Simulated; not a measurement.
# ScF3: stress in a strained cell, part 2 of 2

Aim: deform ScF3 (equal xy, yz and zx engineering shear strains of +1 %) and compute stress, forces and field gradients with LAPW, PAW and all-electron datasets made for the crystal.

DFT PBEsol; a database cell (COD). «Crystal datasets» are all-electron PAW datasets made for this crystal.

### Step 5. All-electron PAW on datasets made for the crystal

input.yaml

```yaml
crystal:
  lattice:
    - [2.8532931062, 1.6617377097, 2.3616083312]
    - [-2.8135417444, 1.6334035354, 2.3332741569]
    - [-0.0046624338, -3.260052317, 2.3229031294]
  atoms:
    - { symbol: Sc, position: [0.0, 0.0, 0.0] }
    - { symbol: F, position: [0.5, 0.275, 0.725] }
    - { symbol: F, position: [0.725, 0.5, 0.275] }
    - { symbol: F, position: [0.275, 0.725, 0.5] }
kpoints:
  mp_grid: { grid: [8, 8, 8] }
scf:
  occupations: { method: fermi_dirac, width: 0.01 }
hamiltonian:
  xc: pbesol
  pseudopotentials: { kind: all_electron, datasets: crystal }
output:
  forces: true
  stress: true
  eigenvalues: true
  efg: { contact_densities: true }
```

Launch:

```
> dft run input.yaml --threads 1 --pin off --max-ram 4096MiB --backend cpu --events-out ev --progress --plain --runs-dir out
```

Standard output:

```text
hamiltonian.pseudopotentials.datasets: crystal makes datasets for this crystal and solves the spheres of its atoms anew in each pass: cutoff 300.0 eV, the density's 1200.0 eV; for an error of 0.50 meV an atom under PBE, 2.0 meV for the cell; an energy difference from a run of another recipe may be off by several times the error for the cell, under r2SCAN by more, where some 0.1 meV an atom stays at smaller errors; F in spheres of 1.095 Å, 7 of its electrons in bands; Sc in spheres of 1.376 Å, 11 of its electrons in bands
Engine: dft
Pseudopotentials: kind: all_electron
Pseudopotential: Sc, paw, valence charge 11, recommended cutoff 300 eV (normal), Koelling and Harmon's equation, gaussian nucleus
Pseudopotential: F, paw, valence charge 7, recommended cutoff 300 eV (normal), Koelling and Harmon's equation, gaussian nucleus
Functional definition: PBEsol
  exchange = pbesol_x
  correlation = pbesol_c
Crystal: 4 atoms, lattice volume = 65.052 Å³
Basis set: ecut = 300 eV, 751 PW (Γ), exchange–correlation on 48×48×48 points (8 copies of the dense FFT grid, shifted against one another)
Bands: 20, of which v1, the nominal top of the filled ones, is band 16 counted from 1 (15 counted from 0)
Symmetry: 1 space group operations
Space group: P1 (ITA 1), of the structure as read, at distance tolerance 4.0e-5 Å
k-points: 260 of 512 (time reversal used)
Non-local potential: Sc, projectors of the file, l = 0: 2, l = 1: 2, l = 2: 2
Non-local potential: F, projectors of the file, l = 0: 2, l = 1: 2
PAW form: soft (Blöchl's): semilocal exchange-correlation on the pseudo side does not see the compensation charge
PAW one-centre angular grid: Sc, 590 points (default); XC on its mesh's 1957 points in the sphere
PAW one-centre angular grid: F, 110 points (default); XC on its mesh's 1959 points in the sphere
Initial density: superposition of atomic densities (neutral atoms: chi_scale 0, normalization atom)
Initial wavefunctions: pseudopotential atomic-orbital guess
Functional: x = pbesol(κ = 0.804, μ = 0.12345679012345678), c = pbesol(β = 0.046)
iter 1 solved again at ethr=5.02e-2 eV; its pass at ethr=1.00e-1 eV (dr2=1.61e1 eV) is discarded
SCF iter   1: F=—  HF=-28909.120354 eV  |F-HF|=—  |Δ(HF+E_count)|=         —  Δρ=1.28e-1  dr2=1.61e1  ethr=5.02e-2  ⟨swp⟩=2.0  Hψ=23314  notcnv=0
preconditioner: auto → Resta (q_TF=auto, 2.424 Å⁻¹)  ε∞=3.2  [insulator: Δε(μ)=5.764 eV  Ē_g=16.868 eV  σ=0.010 eV  W_gap=1.00  n_scr=18 (ndim 8)  ℏωp=25.2 eV  f_vac=0.000  D(μ)=0.00/eV (n_scr^D=0)  ε∞_Penn≈3.2]
iter 2 solved again at ethr=3.32e-3 eV; its pass at ethr=5.02e-2 eV (dr2=1.06e0 eV) is discarded
SCF iter   2: F=—  HF=-28904.920593 eV  |F-HF|=—  |Δ(HF+E_count)|=    4.20e0  Δρ=5.71e-2  dr2=1.07e0  ethr=3.32e-3  ⟨swp⟩=2.5  Hψ=24764  notcnv=0  defer=7
SCF iter   3: F=—  HF=-28904.430411 eV  |F-HF|=—  |Δ(HF+E_count)|=   4.90e-1  Δρ=2.43e-2  dr2=9.67e-1  ethr=3.32e-3  ⟨swp⟩=3.7  Hψ=13801  notcnv=0  defer=3
SCF iter   4: F=—  HF=-28904.384675 eV  |F-HF|=—  |Δ(HF+E_count)|=   4.57e-2  Δρ=3.91e-2  dr2=1.22e0  ethr=3.02e-3  ⟨swp⟩=4.1  Hψ=15984  notcnv=0  defer=1
SCF iter   5: F=—  HF=-28904.302678 eV  |F-HF|=—  |Δ(HF+E_count)|=   8.20e-2  Δρ=2.35e-2  dr2=4.12e-1  ethr=3.02e-3  ⟨swp⟩=2.0  Hψ=10400  notcnv=0
SCF iter   6: F=—  HF=-28904.263309 eV  |F-HF|=—  |Δ(HF+E_count)|=   3.94e-2  Δρ=8.73e-3  dr2=5.94e-2  ethr=1.29e-3  ⟨swp⟩=3.0  Hψ=10700  notcnv=0
SCF iter   7: F=—  HF=-28904.258398 eV  |F-HF|=—  |Δ(HF+E_count)|=   4.91e-3  Δρ=2.40e-3  dr2=3.15e-3  ethr=1.86e-4  ⟨swp⟩=3.8  Hψ=13324  notcnv=0  defer=5
SCF iter   8: F=—  HF=-28904.259768 eV  |F-HF|=—  |Δ(HF+E_count)|=   1.37e-3  Δρ=1.03e-3  dr2=1.14e-3  ethr=9.83e-6  ⟨swp⟩=3.5  Hψ=13138  notcnv=0  defer=1
SCF iter   9: F=—  HF=-28904.259744 eV  |F-HF|=—  |Δ(HF+E_count)|=   2.40e-5  Δρ=4.45e-4  dr2=1.94e-4  ethr=3.57e-6  ⟨swp⟩=2.0  Hψ=11969  notcnv=0
SCF iter  10: F=—  HF=-28904.259798 eV  |F-HF|=—  |Δ(HF+E_count)|=   5.37e-5  Δρ=2.02e-4  dr2=4.86e-5  ethr=6.06e-7  ⟨swp⟩=3.8  Hψ=12109  notcnv=0
SCF iter  11: F=—  HF=-28904.259701 eV  |F-HF|=—  |Δ(HF+E_count)|=   9.69e-5  Δρ=1.26e-4  dr2=1.95e-5  ethr=1.52e-7  ⟨swp⟩=2.0  Hψ=9712  notcnv=0
SCF iter  12: F=—  HF=-28904.259699 eV  |F-HF|=—  |Δ(HF+E_count)|=   2.23e-6  Δρ=3.77e-5  dr2=1.16e-6  ethr=6.10e-8  ⟨swp⟩=3.8  Hψ=10730  notcnv=0
SCF iter  13: F=-28904.259699 eV  HF=-28904.259699 eV  |F-HF|=1.80e-8  |Δ(HF+E_count)|=   2.30e-8  Δρ=8.48e-6  dr2=5.90e-8  ethr=3.62e-9  ⟨swp⟩=3.0  Hψ=10171  notcnv=0
SCF 1 converged in 13 iterations: F = -28904.259702 eV  dr2 = 5.90e-8
  Residual-converged pass: ⟨swp⟩=4.9  Hψ=16461  notcnv=0  max |occ|·‖R‖ = 6.6e-6 eV (tolerance 6.7e-6 eV)  dr2=5.10e-8  dr2_onsite=1.69e-8  max |Δocc| = 0.0e0
SCF converged after 13 iterations
Free energy (F): -28904.259702 eV
Harris-Foulkes:  -28904.259702 eV  (|F-HF|=1.80e-8)
Internal energy: -28904.259702 eV  (E = F + TS)
E sigma→0 (E₀):  -28904.259702 eV
Past the cutoff: the bands carry plane waves up to 1.75 times it, of which those up to 1.5 times it add -0.000135 eV an atom, each by itself; the spheres take 0.000243 eV an atom off the energy for waves past 1.75 times it
By the cutoff:   a pressure is off by up to 0.007 GPa (1.2 times the spheres' own share and the shells' term, over an atom's volume, and 0.004 GPa: a bound that held against runs at twice the plane waves)
Past the cutoffs: a stress includes 0.0030 GPa for waves and charges beyond them, in addition to the slope of what the spheres take
In the spheres:  the bands' charges fall short by 2.8e-7 e at most (sound up to 1e-3)
Fermi energy:    3.443462 eV
--- Per-component energies (eV) ---
  The terms above E_closure are by the made datasets' own strengths, without shells solved beside the bands.
--- Forces (eV/Å), atoms counted from 1 ---
  atom   1  Sc    -0.01255631    -0.06347938    -0.00003673
  atom   2  F      2.04597683    -3.44105572     0.00941225
  atom   3  F      2.04090476     3.47991898     0.08296190
  atom   4  F     -4.07436935     0.02466479    -0.09233695
  max |Σ_I F_I| component: 4.87e-5 eV/Å
--- Stress (GPa, compression-positive) ---
      -24.456601      -0.530736      -0.416432
       -0.530736     -23.695554      -0.030045
       -0.416432      -0.030045      -8.897003
  P = ⅓ Tr σ = -19.0164 GPa (-190.164 kbar)
--- PAW observables at the nuclei: V_zz in 10²¹ V/m², potentials from the cell's mean, atoms counted from 1 ---
  atom   1  Sc V_zz =    +1.596102   η = 0.1262   by run symmetry: allowed
            electrostatic potential = -2357.683001 V   contact ρ = 48469.386366 e/Å³
  atom   2  F  V_zz =    -9.831355   η = 0.3149   by run symmetry: allowed
            electrostatic potential = -734.352860 V   contact ρ = 3113.683577 e/Å³
  atom   3  F  V_zz =    -9.852654   η = 0.2518   by run symmetry: allowed
            electrostatic potential = -734.270740 V   contact ρ = 3113.681386 e/Å³
  atom   4  F  V_zz =    -9.831387   η = 0.2554   by run symmetry: allowed
            electrostatic potential = -734.259098 V   contact ρ = 3113.698546 e/Å³
--- Band table (eV; the first three rows and the last of 260) ---
  k-point 0: bands = ["-48.1776", "-26.7545", "-26.6783", "-26.6724", "-18.2866", "-17.1529", "-17.0714", "-0.7957", "-0.2250", "-0.1976", "0.3739", "0.3981", "1.0225", "1.9854", "2.0542", "2.2701", "4.5508", "4.6213"]
  k-point 1: bands = ["-48.1775", "-26.7555", "-26.6807", "-26.6717", "-18.2626", "-17.1823", "-17.0658", "-0.8049", "-0.2339", "-0.1386", "0.2820", "0.4425", "1.0736", "1.8768", "2.0576", "2.2325", "4.5478", "4.5966"]
  k-point 2: bands = ["-48.1771", "-26.7582", "-26.6859", "-26.6702", "-18.1996", "-17.2523", "-17.0582", "-0.8136", "-0.2031", "-0.0544", "0.1493", "0.4526", "1.1907", "1.6655", "2.0427", "2.1611", "4.5043", "4.5484"]
  k-point 259: bands = ["-48.1749", "-26.7731", "-26.6938", "-26.6851", "-17.7850", "-17.3914", "-17.3244", "-0.7994", "-0.6728", "-0.3904", "-0.3751", "1.2144", "1.5808", "1.6114", "2.0608", "2.1052", "4.6666", "4.7970"]
```

Run time: 65 s. Hardware: 1 thread of Intel Xeon 6975P-C (Granite Rapids), shared host; peak memory 1.6 GiB.

Result: pressure -19.02 GPa; gap on the k mesh 1.89 eV; largest force 4.075 eV/Å; Vzz Sc1 1.60 (η = 0.13), F2 -9.83 (η = 0.31), F3 -9.85 (η = 0.25), F4 -9.83 (η = 0.26) (10²¹ V/m²).

### Step 6. Side by side

Stress (GPa, compression positive):

```tsv
method	xx	yy	zz	yz	xz	xy
LAPW	-24.46	-23.70	-8.90	-0.03	-0.42	-0.53
PAW	-24.44	-23.68	-8.90	-0.03	-0.42	-0.53
crystal datasets	-24.46	-23.70	-8.90	-0.03	-0.42	-0.53
```

Forces (eV/Å):

```tsv
atom	LAPW x	LAPW y	LAPW z	PAW x	PAW y	PAW z	crystal datasets x	crystal datasets y	crystal datasets z
Sc1	-0.013	-0.063	0.000	-0.013	-0.063	0.000	-0.013	-0.063	0.000
F2	2.046	-3.441	0.009	2.049	-3.446	0.009	2.046	-3.441	0.009
F3	2.041	3.480	0.083	2.043	3.484	0.083	2.041	3.480	0.083
F4	-4.074	0.025	-0.092	-4.080	0.025	-0.092	-4.074	0.025	-0.092
```

| method | pressure (GPa) | gap on the k mesh (eV) | largest force (eV/Å) | Vzz Sc1 (10²¹ V/m²) | Vzz F2 (10²¹ V/m²) | Vzz F3 (10²¹ V/m²) | SCF cycles, by the record's count |
| --- | --- | --- | --- | --- | --- | --- | --- |
| LAPW | -19.02 | 1.89 | 4.075 | – | – | – | 13 |
| PAW | -19.00 | 1.88 | 4.081 | 1.55 | -9.90 | -9.92 | 9 |
| crystal datasets | -19.02 | 1.89 | 4.075 | 1.60 | -9.83 | -9.85 | 13 |

### Step 7. Outcome

The summary covers parts 1 to 2.

```
                                 quantity                                                 value
                                 pressure  LAPW -19.02, PAW -19.00, crystal datasets -19.02 GPa
largest shear or deviatoric stress (LAPW)                                             10.12 GPa
```

What this shows: The largest part of the stress beyond the pressure is 10.12 GPa in size, in the zz component; the atoms are carried along and not relaxed. No run of the undeformed cell stands beside it, so pressure and stress hold what the given cell had before the change, as far as its symmetry allows. PAW: stress within 0.03 GPa of LAPW, forces within 6 meV/Å. Crystal datasets: stress within 0.01 GPa of LAPW, forces within 1 meV/Å.
